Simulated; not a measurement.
# ZrBr2Cl: from a guess to a relaxed structure, part 2 of 3

Aim: relax a trial structure of ZrBr2Cl and see where it ends.

DFT PBE, scalar-relativistic, plane waves, PAW. The steps go on from the part before.

### 3 A loose first relaxation

File input.yaml:

```yaml
crystal:
  lattice:
    - [6.21548256, 0.0, 0.0]
    - [0.0, 6.21548256, 0.0]
    - [0.0, 0.0, 5.98575298]
  atoms:
    - { symbol: Zr, position: [0.0, 0.5, 0.9992317] }
    - { symbol: Zr, position: [0.5, 0.0, 0.9992317] }
    - { symbol: Br, position: [0.0, 0.5, 0.50878337] }
    - { symbol: Br, position: [0.5, 0.0, 0.50878337] }
    - { symbol: Br, position: [0.5, 0.5, 0.98491785] }
    - { symbol: Br, position: [0.0, 0.0, 0.00331609] }
    - { symbol: Cl, position: [0.5, 0.5, 0.44147769] }
    - { symbol: Cl, position: [0.0, 0.0, 0.55425823] }
basis:
  ecutwfc: 420
kpoints:
  mp_grid: { grid: [4, 4, 4] }
hamiltonian:
  xc: pbe
scf:
  occupations: { method: gaussian, width: 0.1 }
  lower_state_search: "off"
output:
  forces: true
  stress: true
  eigenvalues: true
relax:
  adjacent_minimum: "off"
  f_tol: 0.04
  max_steps: 70
  cell: { stress_tol: 0.4 }
```

On the command line:

```console
$ dft run input.yaml --threads 1 --pin off --max-ram 2560MiB --backend cpu --events-out ev --progress --plain --runs-dir out
```

Log:

```text
Warning: RAYON_NUM_THREADS=1 ignored (pool sized by the plan → 1); use --threads N
Engine: dft, x86_64-unknown-linux-gnu
Pseudopotentials: kind: paw
Pseudopotential: Zr, paw, valence charge 12, recommended cutoff 420 eV (normal), Zr.paw
Pseudopotential: Br, paw, valence charge 7, recommended cutoff 420 eV (normal), Br.paw
Pseudopotential: Cl, paw, valence charge 7, recommended cutoff 420 eV (normal), Cl.paw
Functional definition: PBE
  parameter kappa = 0.804
  parameter beta = 0.06672455060314922
  exchange = pbe_x(kappa = kappa, mu = beta*pi^2/3)
  correlation = pbe_c(beta = beta)
Crystal: 8 atoms, lattice volume = 231.243 Å³
Basis set: ecut = 420 eV, 4545 PW (Γ), exchange–correlation on 90×90×90 points (8 copies of the dense FFT grid, shifted against one another)
Bands: 41, of which v1, the nominal top of the filled ones, is band 33 counted from 1 (32 counted from 0)
Symmetry: 8 space group operations
Space group: P4mm (ITA 99), of the structure as read, at distance tolerance 6.1e-5 Å
k-points: 18 of 64 (time reversal used)
Non-local potential: Zr, projectors of the file, l = 0: 3, l = 1: 2, l = 2: 2, l = 3: 2
Non-local potential: Br, projectors of the file, l = 0: 2, l = 1: 2, l = 2: 2
Non-local potential: Cl, projectors of the file, l = 0: 2, l = 1: 2, l = 2: 2
PAW form: soft (Blöchl's): semilocal exchange-correlation on the pseudo side does not see the compensation charge
PAW one-centre angular grid: Zr, 590 points (default); XC on 64 Gauss nodes
PAW one-centre angular grid: Br, 110 points (default); XC on 64 Gauss nodes
PAW one-centre angular grid: Cl, 110 points (default); XC on 64 Gauss nodes
Initial density: superposition of atomic densities (neutral atoms: chi_scale 0, normalization atom), corrected by the library's trained network
Initial wavefunctions: pseudopotential atomic-orbital guess
Functional: x = pbe(κ = 0.804, μ = 0.2195149727645171), c = pbe(β = 0.06672455060314922)
SCF iter   1: F=—  HF=-21659.135565 eV  |F-HF|=—  |Δ(HF+E_count)|=         —  Δρ=7.46e-3  dr2=1.83e-1  ethr=1.77e-3  ⟨swp⟩=6.9  Hψ=3138  notcnv=0
preconditioner: auto → Kerker (q_TF=auto, 2.214 Å⁻¹)  [metal: Δε(μ)=0.031 eV  Ē_g=6.395 eV  σ=0.100 eV  W_gap=0.17  n_scr=32 (ndim 8)  ℏωp=17.3 eV  f_vac=0.004  D(μ)=10.42/eV (n_scr^D=80)]
SCF iter   2: F=—  HF=-21659.120283 eV  |F-HF|=—  |Δ(HF+E_count)|=   1.53e-2  Δρ=3.79e-3  dr2=4.70e-2  ethr=2.78e-4  ⟨swp⟩=1.3  Hψ=896  notcnv=0
SCF iter   3: F=—  HF=-21659.116173 eV  |F-HF|=—  |Δ(HF+E_count)|=   4.11e-3  Δρ=7.78e-4  dr2=1.55e-3  ethr=7.12e-5  ⟨swp⟩=2.4  Hψ=1062  notcnv=0
SCF iter   4: F=—  HF=-21659.116448 eV  |F-HF|=—  |Δ(HF+E_count)|=   2.74e-4  Δρ=2.16e-4  dr2=1.26e-4  ethr=2.35e-6  ⟨swp⟩=2.4  Hψ=1267  notcnv=0
SCF iter   5: F=—  HF=-21659.116470 eV  |F-HF|=—  |Δ(HF+E_count)|=   2.24e-5  Δρ=7.38e-5  dr2=2.11e-5  ethr=1.92e-7  ⟨swp⟩=2.5  Hψ=1308  notcnv=0
SCF iter   6: F=—  HF=-21659.116379 eV  |F-HF|=—  |Δ(HF+E_count)|=   9.16e-5  Δρ=2.42e-5  dr2=2.47e-6  ethr=3.20e-8  ⟨swp⟩=2.2  Hψ=1113  notcnv=0
SCF iter   7: F=—  HF=-21659.116380 eV  |F-HF|=—  |Δ(HF+E_count)|=   1.20e-6  Δρ=8.47e-6  dr2=3.39e-7  ethr=3.74e-9  ⟨swp⟩=2.1  Hψ=1111  notcnv=0
SCF iter   8: F=-21659.116380 eV  HF=-21659.116380 eV  |F-HF|=7.66e-9  |Δ(HF+E_count)|=   9.63e-8  Δρ=3.19e-6  dr2=4.09e-8  ethr=1.52e-10  ⟨swp⟩=7.3  Hψ=3176  notcnv=0
SCF 1 converged in 8 iterations: F = -21659.116380 eV  dr2 = 4.09e-8
relax step   1: F+E_penalty+E_count = -21659.11638004 eV  Δ(F+E_penalty+E_count) = +0.000e0 eV  max|allowed force component| = 1.419e0 eV/Å  Δτ_max = 0.0000 Å  P = -4.101 GPa  Ω = 231.243 Å³  (8 SCF iters, dr2 threshold 1.00e-7 eV, accepted)
Crystal: 8 atoms, lattice volume = 213.345 Å³
Basis set: ecut = 420 eV, 4159 PW (Γ), exchange–correlation on 90×90×90 points (8 copies of the dense FFT grid, shifted against one another)
Initial density: handed on by an earlier stage of this run
Initial wavefunctions: those handed on with the density
SCF iter   1: F=—  HF=-21660.333750 eV  |F-HF|=—  |Δ(HF+E_count)|=         —  Δρ=1.71e-2  dr2=2.17e0  ethr=3.10e-3  ⟨swp⟩=8.4  Hψ=3095  notcnv=0
preconditioner: auto → Kerker (q_TF=auto, 2.244 Å⁻¹)  [metal: Δε(μ)=0.013 eV  Ē_g=6.655 eV  σ=0.100 eV  W_gap=0.07  n_scr=32 (ndim 8)  ℏωp=18.0 eV  f_vac=0.000  D(μ)=10.22/eV (n_scr^D=84)]
SCF iter   2: F=—  HF=-21660.178576 eV  |F-HF|=—  |Δ(HF+E_count)|=   1.55e-1  Δρ=8.75e-3  dr2=6.03e-1  ethr=3.10e-3  ⟨swp⟩=1.1  Hψ=884  notcnv=0
SCF iter   3: F=—  HF=-21660.112560 eV  |F-HF|=—  |Δ(HF+E_count)|=   6.60e-2  Δρ=1.50e-3  dr2=9.10e-3  ethr=9.14e-4  ⟨swp⟩=2.1  Hψ=875  notcnv=0  defer=2
SCF iter   4: F=—  HF=-21660.112645 eV  |F-HF|=—  |Δ(HF+E_count)|=   8.53e-5  Δρ=4.71e-4  dr2=8.26e-4  ethr=1.38e-5  ⟨swp⟩=2.2  Hψ=1057  notcnv=0  defer=2
SCF iter   5: F=—  HF=-21660.112780 eV  |F-HF|=—  |Δ(HF+E_count)|=   1.35e-4  Δρ=1.57e-4  dr2=1.21e-4  ethr=1.25e-6  ⟨swp⟩=2.7  Hψ=1227  notcnv=0  defer=2
SCF iter   6: F=—  HF=-21660.112714 eV  |F-HF|=—  |Δ(HF+E_count)|=   6.51e-5  Δρ=4.98e-5  dr2=1.06e-5  ethr=1.83e-7  ⟨swp⟩=2.0  Hψ=1078  notcnv=0  defer=9
SCF iter   7: F=-21660.112720 eV  HF=-21660.112719 eV  |F-HF|=1.82e-7  |Δ(HF+E_count)|=   4.90e-6  Δρ=1.47e-5  dr2=7.68e-7  ethr=1.21e-9  ⟨swp⟩=7.4  Hψ=3701  notcnv=0
the search or the solves at the SCF's close seem to have found levels that the self-consistency loop had missed (the run counts 1). By its estimate they hold under 1e-12 electrons; where the run keeps them, the occupations were computed again with them
SCF 2 converged in 7 iterations: F = -21660.112720 eV  dr2 = 7.68e-7
relax step   2: F+E_penalty+E_count = -21660.11271955 eV  Δ(F+E_penalty+E_count) = -9.963e-1 eV  max|allowed force component| = 8.855e-1 eV/Å  Δτ_max = 0.1839 Å  P = -2.066 GPa  Ω = 213.345 Å³  energy of the carried Pulay correction = +1.016e-3 eV  (7 SCF iters, dr2 threshold 8.00e-7 eV, accepted)
Crystal: 8 atoms, lattice volume = 203.959 Å³
Basis set: ecut = 420 eV, 3951 PW (Γ), exchange–correlation on 90×90×90 points (8 copies of the dense FFT grid, shifted against one another)
SCF iter   1: F=—  HF=-21660.835878 eV  |F-HF|=—  |Δ(HF+E_count)|=         —  Δρ=1.88e-2  dr2=2.35e0  ethr=3.10e-3  ⟨swp⟩=8.8  Hψ=3190  notcnv=0
preconditioner: auto → Kerker (q_TF=auto, 2.261 Å⁻¹)  [metal: Δε(μ)=0.031 eV  Ē_g=7.181 eV  σ=0.100 eV  W_gap=0.17  n_scr=30 (ndim 8)  ℏωp=18.4 eV  f_vac=0.000  D(μ)=9.36/eV (n_scr^D=80)]
SCF iter   2: F=—  HF=-21660.560345 eV  |F-HF|=—  |Δ(HF+E_count)|=   2.76e-1  Δρ=1.00e-2  dr2=7.38e-1  ethr=3.10e-3  ⟨swp⟩=1.2  Hψ=887  notcnv=0
SCF iter   3: F=—  HF=-21660.435555 eV  |F-HF|=—  |Δ(HF+E_count)|=   1.25e-1  Δρ=1.83e-3  dr2=1.69e-2  ethr=1.12e-3  ⟨swp⟩=2.0  Hψ=1116  notcnv=0  defer=19
SCF iter   4: F=—  HF=-21660.433426 eV  |F-HF|=—  |Δ(HF+E_count)|=   2.13e-3  Δρ=5.98e-4  dr2=1.79e-3  ethr=2.56e-5  ⟨swp⟩=2.7  Hψ=1300  notcnv=0  defer=15
SCF iter   5: F=—  HF=-21660.433463 eV  |F-HF|=—  |Δ(HF+E_count)|=   3.76e-5  Δρ=2.30e-4  dr2=2.25e-4  ethr=2.72e-6  ⟨swp⟩=2.4  Hψ=1183  notcnv=0  defer=15
SCF iter   6: F=—  HF=-21660.433453 eV  |F-HF|=—  |Δ(HF+E_count)|=   1.03e-5  Δρ=6.59e-5  dr2=1.46e-5  ethr=3.41e-7  ⟨swp⟩=2.0  Hψ=1061  notcnv=0  defer=16
SCF iter   7: F=—  HF=-21660.433466 eV  |F-HF|=—  |Δ(HF+E_count)|=   1.27e-5  Δρ=1.96e-5  dr2=1.23e-6  ethr=2.21e-8  ⟨swp⟩=2.0  Hψ=1087  notcnv=0  defer=16
SCF iter   8: F=-21660.433467 eV  HF=-21660.433467 eV  |F-HF|=4.34e-9  |Δ(HF+E_count)|=   1.43e-6  Δρ=5.04e-6  dr2=1.33e-7  ethr=1.21e-9  ⟨swp⟩=9.2  Hψ=3047  notcnv=0
SCF 3 converged in 8 iterations: F = -21660.433467 eV  dr2 = 1.33e-7
relax step   3: F+E_penalty+E_count = -21660.43346698 eV  Δ(F+E_penalty+E_count) = -3.207e-1 eV  max|allowed force component| = 1.145e0 eV/Å  Δτ_max = 0.1954 Å  P = +2.933 GPa  Ω = 203.959 Å³  energy of the carried Pulay correction = +1.582e-3 eV  (8 SCF iters, dr2 threshold 8.00e-7 eV, accepted)
[... from here on, the SCF cycles and remarks between the steps are left out ...]
relax step   4: F+E_penalty+E_count = -21661.10837670 eV  Δ(F+E_penalty+E_count) = -6.749e-1 eV  max|allowed force component| = 9.498e-1 eV/Å  Δτ_max = 0.1947 Å  P = +0.391 GPa  Ω = 205.921 Å³  energy of the carried Pulay correction = +1.462e-3 eV  (7 SCF iters, dr2 threshold 8.00e-7 eV, accepted)
relax step   5: F+E_penalty+E_count = -21661.98305825 eV  Δ(F+E_penalty+E_count) = -8.747e-1 eV  max|allowed force component| = 6.723e-1 eV/Å  Δτ_max = 0.1956 Å  P = +0.891 GPa  Ω = 205.669 Å³  energy of the carried Pulay correction = +1.477e-3 eV  (7 SCF iters, dr2 threshold 8.00e-7 eV, accepted)
relax step   6: F+E_penalty+E_count = -21663.08943792 eV  Δ(F+E_penalty+E_count) = -1.106e0 eV  max|allowed force component| = 6.738e-1 eV/Å  Δτ_max = 0.1970 Å  P = +0.811 GPa  Ω = 204.200 Å³  energy of the carried Pulay correction = +1.568e-3 eV  (7 SCF iters, dr2 threshold 8.00e-7 eV, accepted)
relax step   7: F+E_penalty+E_count = -21663.98576612 eV  Δ(F+E_penalty+E_count) = -8.963e-1 eV  max|allowed force component| = 9.877e-1 eV/Å  Δτ_max = 0.1251 Å  P = -0.944 GPa  Ω = 201.025 Å³  energy of the carried Pulay correction = +1.764e-3 eV  (8 SCF iters, dr2 threshold 8.00e-7 eV, accepted)
relax step   8: F+E_penalty+E_count = -21664.62381347 eV  Δ(F+E_penalty+E_count) = -6.380e-1 eV  max|allowed force component| = 8.715e-1 eV/Å  Δτ_max = 0.1951 Å  P = +1.498 GPa  Ω = 196.491 Å³  energy of the carried Pulay correction = +2.051e-3 eV  (8 SCF iters, dr2 threshold 8.00e-7 eV, accepted)
relax step   9: F+E_penalty+E_count = -21665.12518719 eV  Δ(F+E_penalty+E_count) = -5.014e-1 eV  max|allowed force component| = 5.999e-1 eV/Å  Δτ_max = 0.1953 Å  P = +0.360 GPa  Ω = 194.584 Å³  energy of the carried Pulay correction = +2.173e-3 eV  (8 SCF iters, dr2 threshold 8.00e-7 eV, accepted)
relax step  10: F+E_penalty+E_count = -21665.48826087 eV  Δ(F+E_penalty+E_count) = -3.631e-1 eV  max|allowed force component| = 4.613e-1 eV/Å  Δτ_max = 0.1469 Å  P = +0.407 GPa  Ω = 194.528 Å³  energy of the carried Pulay correction = +2.177e-3 eV  (7 SCF iters, dr2 threshold 8.00e-7 eV, accepted)
relax step  11: F+E_penalty+E_count = -21665.64933842 eV  Δ(F+E_penalty+E_count) = -1.611e-1 eV  max|allowed force component| = 1.538e-1 eV/Å  Δτ_max = 0.1316 Å  P = +0.193 GPa  Ω = 198.847 Å³  energy of the carried Pulay correction = +1.901e-3 eV  (7 SCF iters, dr2 threshold 8.00e-7 eV, accepted)
relax step  12: F+E_penalty+E_count = -21665.69375052 eV  Δ(F+E_penalty+E_count) = -4.441e-2 eV  max|allowed force component| = 9.389e-2 eV/Å  Δτ_max = 0.0983 Å  P = +0.208 GPa  Ω = 202.424 Å³  energy of the carried Pulay correction = +1.677e-3 eV  (7 SCF iters, dr2 threshold 8.00e-7 eV, accepted)
relax step  13: F+E_penalty+E_count = -21665.69523541 eV  Δ(F+E_penalty+E_count) = -1.485e-3 eV  max|allowed force component| = 1.875e-2 eV/Å  Δτ_max = 0.0088 Å  P = -0.101 GPa  Ω = 203.066 Å³  energy of the carried Pulay correction = +1.638e-3 eV  (6 SCF iters, dr2 threshold 5.51e-7 eV, accepted)
relax step  14: F+E_penalty+E_count = -21665.74279281 eV  Δ(F+E_penalty+E_count) = -4.756e-2 eV  max|allowed force component| = 2.586e-2 eV/Å  Δτ_max = 0.0000 Å  P = +0.206 GPa  Ω = 203.066 Å³  stress off target by 7.74e-1 GPa  SCF on the basis re-selected at this cell (its energy is not comparable with the rows above)  (6 SCF iters)
relax step  15: F+E_penalty+E_count = -21665.76661941 eV  Δ(F+E_penalty+E_count) = -2.383e-2 eV  max|allowed force component| = 3.720e-2 eV/Å  Δτ_max = 0.0497 Å  P = +0.127 GPa  Ω = 208.001 Å³  energy of the carried Pulay correction = -4.254e-4 eV  (7 SCF iters, dr2 threshold 8.00e-7 eV, accepted)
relax step  16: F+E_penalty+E_count = -21665.77793735 eV  Δ(F+E_penalty+E_count) = -1.132e-2 eV  max|allowed force component| = 7.595e-2 eV/Å  Δτ_max = 0.0539 Å  P = +0.105 GPa  Ω = 214.292 Å³  energy of the carried Pulay correction = -9.456e-4 eV  (10 SCF iters, accepted)
relax step  17: F+E_penalty+E_count = -21665.78060703 eV  Δ(F+E_penalty+E_count) = -2.670e-3 eV  max|allowed force component| = 3.703e-2 eV/Å  Δτ_max = 0.0268 Å  P = -0.079 GPa  Ω = 218.391 Å³  energy of the carried Pulay correction = -1.271e-3 eV  (7 SCF iters, dr2 threshold 3.61e-7 eV, accepted)
relax step  18: F+E_penalty+E_count = -21665.78193506 eV  Δ(F+E_penalty+E_count) = -1.328e-3 eV  max|allowed force component| = 2.421e-2 eV/Å  Δτ_max = 0.0295 Å  P = +0.061 GPa  Ω = 221.045 Å³  energy of the carried Pulay correction = -1.484e-3 eV  (8 SCF iters, accepted)
Basis set: ecut = 420 eV, 4355 PW (Γ), exchange–correlation on 72×72×120 points (8 copies of the dense FFT grid, shifted against one another)
iter 1 solved again at ethr=1.57e-6 eV; its pass at ethr=3.10e-3 eV (dr2=1.03e-3 eV) is discarded
SCF iter   1: F=—  HF=-21665.783951 eV  |F-HF|=—  |Δ(HF+E_count)|=         —  Δρ=1.08e-4  dr2=3.08e-6  ethr=1.57e-6  ⟨swp⟩=3.5  Hψ=5319  notcnv=0
eigensolver tolerance schedule: the retry pair's looser diagonalisation over-reported the residual by 334.52 of it (diagonalisation noise at 0.20 of the residual, at the tolerance the schedule requests for it); recorded, not acted on — ethr = c·dr2/N_el stays at c = 1.0e-1
preconditioner: auto → LDOS  [insulator: Δε(μ)=0.200 eV  Ē_g=8.053 eV  σ=0.100 eV  W_gap=0.55  n_scr=36 (ndim 8)  ℏωp=17.7 eV  f_vac=0.138  D(μ)=6.34/eV (n_scr^D=36)  ε∞_Penn≈5.8  β→1.0]
SCF iter   2: F=—  HF=-21665.784068 eV  |F-HF|=—  |Δ(HF+E_count)|=   1.17e-4  Δρ=1.33e-5  dr2=3.76e-7  ethr=4.67e-9  ⟨swp⟩=3.0  Hψ=1604  notcnv=0
SCF iter   3: F=—  HF=-21665.784068 eV  |F-HF|=—  |Δ(HF+E_count)|=   7.44e-8  Δρ=4.79e-6  dr2=8.28e-8  ethr=5.70e-10  ⟨swp⟩=2.0  Hψ=1337  notcnv=0
SCF iter   4: F=-21665.784068 eV  HF=-21665.784068 eV  |F-HF|=6.40e-10  |Δ(HF+E_count)|=   1.66e-8  Δρ=1.01e-6  dr2=1.63e-9  ethr=7.76e-12  ⟨swp⟩=6.6  Hψ=3962  notcnv=0
SCF 19 converged in 4 iterations: F = -21665.784068 eV  dr2 = 1.63e-9
relax step  19: F+E_penalty+E_count = -21665.78406776 eV  Δ(F+E_penalty+E_count) = -2.133e-3 eV  max|allowed force component| = 2.401e-2 eV/Å  Δτ_max = 0.0000 Å  P = +0.069 GPa  Ω = 221.045 Å³  stress off target by 1.92e-1 GPa  SCF on the basis re-selected at this cell (its energy is not comparable with the rows above)  (4 SCF iters)
basis re-selected at this cell: Δ(F+E_penalty+E_count) = -2.133e-3 eV, ΔP = +0.008 GPa vs the last step (what re-selecting the basis moved, of the pressure what is left beyond the Pulay correction that the steps carried, after the strain that the cell walked since its last selection, with what the two solves' SCF thresholds leave and, on support functions, any second-order correction that the steps lacked; it is no measure of the basis error at this ecutwfc). The dense FFT grid was sized anew with the basis: this SCF ran on 36×36×60 points, the steps before it on 36×36×54, so part of this shift can come from that change (see relax.cell in the input reference). This SCF's stress stands 1.92e-1 GPa from its target on what of the cell is left free (relax.cell.stress_tol is 4.00e-1 GPa) and its largest allowed force component is 2.40e-2 eV/Å (relax.f_tol is 4.00e-2 eV/Å): within both
SCF converged after 4 iterations
Free energy (F): -21665.784068 eV
Harris-Foulkes:  -21665.784068 eV  (|F-HF|=6.40e-10)
Internal energy: -21665.752383 eV  (E = F + TS)
E sigma→0 (E₀):  -21665.768225 eV
Entropy (-TS):   -0.031685 eV (-3.961 meV/atom)
Fermi energy:    6.649507 eV
--- Per-component energies (eV) ---
  E_band       = -464.881997
  E_kinetic    = 1516.860211
  E_local      = -4475.566149  (includes V_loc(G=0)·N_el)
  E_nonlocal   = 499.581851
  E_hartree    = 1615.902086
  E_xc         = -1592.826731
  E_vxc        = -1037.019681  (∫ρ·V_xc dr)
  E_paw        = -16213.354174  (= ΣΔE_a)
  E_vpaw       = -200.543401  (= ΣTr[D̂ρ^β])
  E_aug_tail   = 0.000232  (compensation charges beyond the density's cutoff)
  E_ewald      = -3016.349709
  E_smearing   = -0.031685  (= −TS)
  E_closure    = 0.000000  (closes the sum)
  Σ components = -21665.784068   (vs F -21665.784068, Δ=0.00e0)
--- Forces (eV/Å), atoms counted from 1 ---
  atom   1  Zr     0.00000000    -0.00000000     0.01217933
  atom   2  Zr     0.00000000    -0.00000000     0.01217933
  atom   3  Br    -0.00000000     0.00000000    -0.02400850
  atom   4  Br    -0.00000000     0.00000000    -0.02400850
  atom   5  Br    -0.00000000    -0.00000000    -0.00323230
  atom   6  Br    -0.00000000     0.00000000    -0.00055367
  atom   7  Cl     0.00000000    -0.00000000     0.01181370
  atom   8  Cl     0.00000000    -0.00000000     0.01561846
  max |Σ_I F_I| component: 1.21e-5 eV/Å
--- Stress (GPa, compression-positive) ---
        0.007209       0.000000       0.000000
        0.000000       0.007209      -0.000000
        0.000000      -0.000000       0.192268
  P = ⅓ Tr σ = 0.0689 GPa (0.689 kbar)
--- Band table (eV; the first three rows and the last of 18) ---
  k-point 0: bands = ["-44.3659", "-44.3489", "-22.5160", "-22.4779", "-22.3352", "-22.3352", "-22.2081", "-22.2081", "-11.1864", "-10.4729", "-9.3856", "-8.9736", "-8.3360", "-8.2074", "-0.6144", "-0.6144", "0.2874", "0.7626", "1.4087", "1.4087", "1.5433", "1.5433", "2.3233", "2.7363", "2.9811", "2.9811", "3.8191", "3.8633", "3.9011", "3.9011", "4.2043", "5.2182", "5.2182", "7.0780", "7.4329", "7.6872", "7.8162", "7.8162", "8.0800", "8.0800", "8.2071"]
  k-point 1: bands = ["-44.3659", "-44.3489", "-22.5160", "-22.4779", "-22.3352", "-22.3352", "-22.2081", "-22.2081", "-11.1848", "-10.4727", "-9.3943", "-8.9741", "-8.3270", "-8.2073", "-0.6145", "-0.6145", "0.2422", "0.7750", "1.4088", "1.4088", "1.5409", "1.5409", "2.4703", "2.7214", "2.9793", "2.9793", "3.7171", "3.7860", "3.9108", "3.9108", "4.2045", "5.2237", "5.2237", "7.0780", "7.4909", "7.7754", "7.8046", "7.8046", "8.0748", "8.0748", "8.3475"]
  k-point 2: bands = ["-44.3659", "-44.3489", "-22.5160", "-22.4779", "-22.3352", "-22.3352", "-22.2081", "-22.2081", "-11.1832", "-10.4724", "-9.4029", "-8.9746", "-8.3180", "-8.2071", "-0.6147", "-0.6147", "0.1999", "0.7877", "1.4090", "1.4090", "1.5385", "1.5385", "2.6511", "2.7066", "2.9774", "2.9774", "3.5359", "3.7530", "3.9206", "3.9206", "4.2046", "5.2292", "5.2292", "7.0780", "7.5414", "7.7928", "7.7928", "7.8663", "8.0697", "8.0697", "8.5231"]
  k-point 17: bands = ["-44.3573", "-44.3573", "-22.4941", "-22.4941", "-22.3752", "-22.3751", "-22.1908", "-22.1908", "-10.5328", "-10.5322", "-9.1909", "-9.1859", "-8.5168", "-8.5168", "-0.7994", "-0.7994", "0.4772", "0.4784", "1.2448", "1.2448", "1.5245", "1.5245", "2.5964", "2.5980", "2.9739", "2.9739", "3.3586", "3.3586", "4.5060", "4.5068", "4.5859", "4.5859", "6.8545", "6.8567", "7.0669", "7.0669", "7.1376", "7.1379", "8.2641", "8.2641", "8.5400"]
--- Relaxed structure (17 steps of the walk, 17 accepted, 2 SCFs on fresh bases) ---
  F+E_penalty+E_count = -21665.78406776 eV   max|allowed force component| = 2.401e-2 eV/Å   (the final SCF, on the basis selected at the relaxed cell)
  cell:  # Å, volume = 221.0449 Å³
    - [5.180906821343018, -9.751299838305676e-34, 8.969672210641488e-33]
    - [-9.751299838305676e-34, 5.180906821343018, 0.0]
    - [8.638145412875307e-33, 0.0, 8.235100623071618]
  atoms:
    - { symbol: Zr, position: [4.045126557457151e-34, 0.5, 1.0601639176370783] }
    - { symbol: Zr, position: [0.5, -2.1382117680737565e-50, 1.0601639176370783] }
    - { symbol: Br, position: [2.3408960987798097e-34, 0.5, 0.7282597311195868] }
    - { symbol: Br, position: [0.5, -2.1382117680737565e-50, 0.7282597311195868] }
    - { symbol: Br, position: [0.5, 0.5, 0.9264321418843323] }
    - { symbol: Br, position: [-1.2999598811217769e-34, 1.235413821472327e-83, -0.07372964443593291] }
    - { symbol: Cl, position: [0.5, 0.5, 0.2853617843572386] }
    - { symbol: Cl, position: [-6.027746934810481e-35, -3.2944368572595385e-83, 0.2850884206810313] }
```

Run time: 11 min. Hardware: 1 thread of Intel Xeon at 2.50GHz (Skylake/Cascade Lake), shared host; peak memory 0.52 GiB.

The steps of the relaxation:

```
step  E - E(step 1) (eV/cell)  largest force component (eV/Å)  pressure (GPa)  volume (Å³)
   1                   0.0000                          1.4191           -4.10       231.24
   2                  -0.9963                          0.8855           -2.07       213.35
   3                  -1.3171                          1.1449            2.93       203.96
   4                  -1.9920                          0.9498            0.39       205.92
   5                  -2.8667                          0.6723            0.89       205.67
   6                  -3.9731                          0.6738            0.81       204.20
   7                  -4.8694                          0.9877           -0.94       201.03
   8                  -5.5074                          0.8715            1.50       196.49
   9                  -6.0088                          0.5999            0.36       194.58
  10                  -6.3719                          0.4613            0.41       194.53
  11                  -6.5330                          0.1538            0.19       198.85
  12                  -6.5774                          0.0939            0.21       202.42
  13                  -6.5789                          0.0187           -0.10       203.07
  14                  -6.6264                          0.0259            0.21       203.07
  15                  -6.6502                          0.0372            0.13       208.00
  16                  -6.6616                          0.0760            0.10       214.29
  17                  -6.6642                          0.0370           -0.08       218.39
  18                  -6.6656                          0.0242            0.06       221.04
  19                  -6.6677                          0.0240            0.07       221.04
```

Step 1 is the start. Steps 14, 19 each repeat the geometry before them on a plane-wave basis chosen anew, so the energy can jump there without any move.

|  | before | after | change |
| --- | --- | --- | --- |
| a (Å) | 6.215 | 5.181 | -16.6 % |
| b (Å) | 6.215 | 5.181 | -16.6 % |
| c (Å) | 5.986 | 8.235 | +37.6 % |
| volume (Å³/atom) | 28.91 | 27.63 | -4.4 % |
| shortest distance (Å) | 2.688 | 2.733 | +1.7 % |
| space group (0.01 Å) | P4mm | P4mm | same |

The run keeps the 8 symmetry operations of the start, so it could not have lowered the symmetry.

(Part 2 of 3 ends here.)
